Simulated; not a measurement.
Program: an electronic-structure code.

Input file:

```yaml
crystal:
  lattice:
    - [9.4962, 0.0, 0.0]
    - [0.0, 7.488, 0.0]
    - [0.0, 0.0, 15.162279]
  atoms:
    - { symbol: Si, position: [0.0, 0.0, 0.0659531] }
    - { symbol: Si, position: [0.25, 0.25, 0.0659531] }
    - { symbol: O, position: [0.30637482, 0.45000137, 0.04087561] }
    - { symbol: O, position: [0.09620176, 0.17799431, 0.03703743] }
    - { symbol: O, position: [0.2523754, 0.29441725, 0.17283951] }
    - { symbol: O, position: [0.35440439, 0.0907182, 0.0362099] }
    - { symbol: Si, position: [0.30753241, 0.49604441, 0.14838693] }
    - { symbol: Si, position: [0.08607248, 0.76778265, 0.21880236] }
    - { symbol: O, position: [0.15776503, 0.82087753, 0.31400824] }
    - { symbol: O, position: [0.45710813, 0.52670256, 0.19382495] }
    - { symbol: O, position: [0.47750434, 0.85319162, 0.14124422] }
    - { symbol: O, position: [0.20536071, 0.65943765, 0.16598615] }
    - { symbol: Si, position: [0.5, 0.0, 0.0659531], spin: 0.08 }
    - { symbol: Si, position: [0.75, 0.25, 0.0659531] }
    - { symbol: O, position: [0.77874224, 0.41189024, 0.13617314] }
    - { symbol: O, position: [0.60557175, 0.15295672, 0.10337424], spin: 0.06 }
    - { symbol: O, position: [0.75637474, 0.42632553, 0.32390202], spin: -0.12 }
    - { symbol: O, position: [0.88045772, 0.34024833, 0.28824898], spin: -0.17 }
    - { symbol: Si, position: [0.8093105, 0.52119763, 0.22926617] }
    - { symbol: Si, position: [0.52783861, 0.71671688, 0.21769803] }
    - { symbol: O, position: [0.45234118, 0.7952506, 0.30724435] }
    - { symbol: O, position: [0.94998292, 0.64844647, 0.22908977] }
    - { symbol: O, position: [1.0619309, 0.95155186, 0.16489771] }
    - { symbol: O, position: [0.69238035, 0.6901403, 0.22415185] }
    - { symbol: As, position: [0.31323507, 0.91312225, 0.35446173], spin: 0.08 }
magnetization:
  spin_polarized: true
basis:
  ecutwfc: 420.0
kpoints:
  mp_grid: { grid: [1, 2, 1] }
hamiltonian:
  xc: lda
  pseudopotentials: { kind: paw, paw: { folder: soft_1 } }
scf:
  occupations: { method: gaussian, width: 0.05 }
  lower_state_search: "off"
neb:
  images: 5
  f_tol: 0.03
  initial_path: idpp
  max_iterations: 12
  optimiser: fire
  spring: 1.0
  constraints: [{ sites: [0, 1, 12, 13] }]
  final_atoms:
    - { symbol: Si, position: [0.0, 0.0, 0.0659531] }
    - { symbol: Si, position: [0.25, 0.25, 0.0659531] }
    - { symbol: O, position: [0.27874224, 0.41189024, 0.13617314] }
    - { symbol: O, position: [0.10557175, 0.15295672, 0.10337424] }
    - { symbol: O, position: [0.27874224, 0.41189024, 0.13617314] }
    - { symbol: O, position: [0.59620176, 0.17799431, 0.03703743] }
    - { symbol: Si, position: [0.3093105, 0.52119763, 0.22926617] }
    - { symbol: Si, position: [0.02783861, 0.71671688, 0.21769803] }
    - { symbol: O, position: [0.19238035, 0.6901403, 0.22415185] }
    - { symbol: O, position: [0.44998292, 0.64844647, 0.22908977] }
    - { symbol: O, position: [0.5619309, 0.95155186, 0.16489771] }
    - { symbol: O, position: [0.19238035, 0.6901403, 0.22415185] }
    - { symbol: Si, position: [0.5, 0.0, 0.0659531] }
    - { symbol: Si, position: [0.75, 0.25, 0.0659531] }
    - { symbol: O, position: [0.7523754, 0.29441725, 0.17283951] }
    - { symbol: O, position: [0.59620176, 0.17799431, 0.03703743] }
    - { symbol: O, position: [0.7523754, 0.29441725, 0.17283951] }
    - { symbol: O, position: [0.95710813, 0.52670256, 0.19382495] }
    - { symbol: Si, position: [0.80753241, 0.49604441, 0.14838693] }
    - { symbol: Si, position: [0.58607248, 0.76778265, 0.21880236] }
    - { symbol: O, position: [0.44998292, 0.64844647, 0.22908977] }
    - { symbol: O, position: [0.95710813, 0.52670256, 0.19382495] }
    - { symbol: O, position: [0.97750434, 0.85319162, 0.14124422] }
    - { symbol: O, position: [0.70536071, 0.65943765, 0.16598615] }
    - { symbol: As, position: [0.81323507, 0.91312225, 0.35446173] }
  order_check: false
```

Command:

```bash
$ dft run input.yaml --threads 2 --pin off --max-ram 5120MiB --backend cpu --events-out ev --progress --plain --runs-dir out
```

Task: What happens?

Result: The input was rejected before any iteration.

```
Error: invalid value for `neb.final_atoms`: atoms 2 and 4 coincide, 0.00e0 Å apart — within crystal.symmetry.tolerance (1e-5 of a cell vector) on every axis, the bar that crystal.atoms meet: set the two apart
```
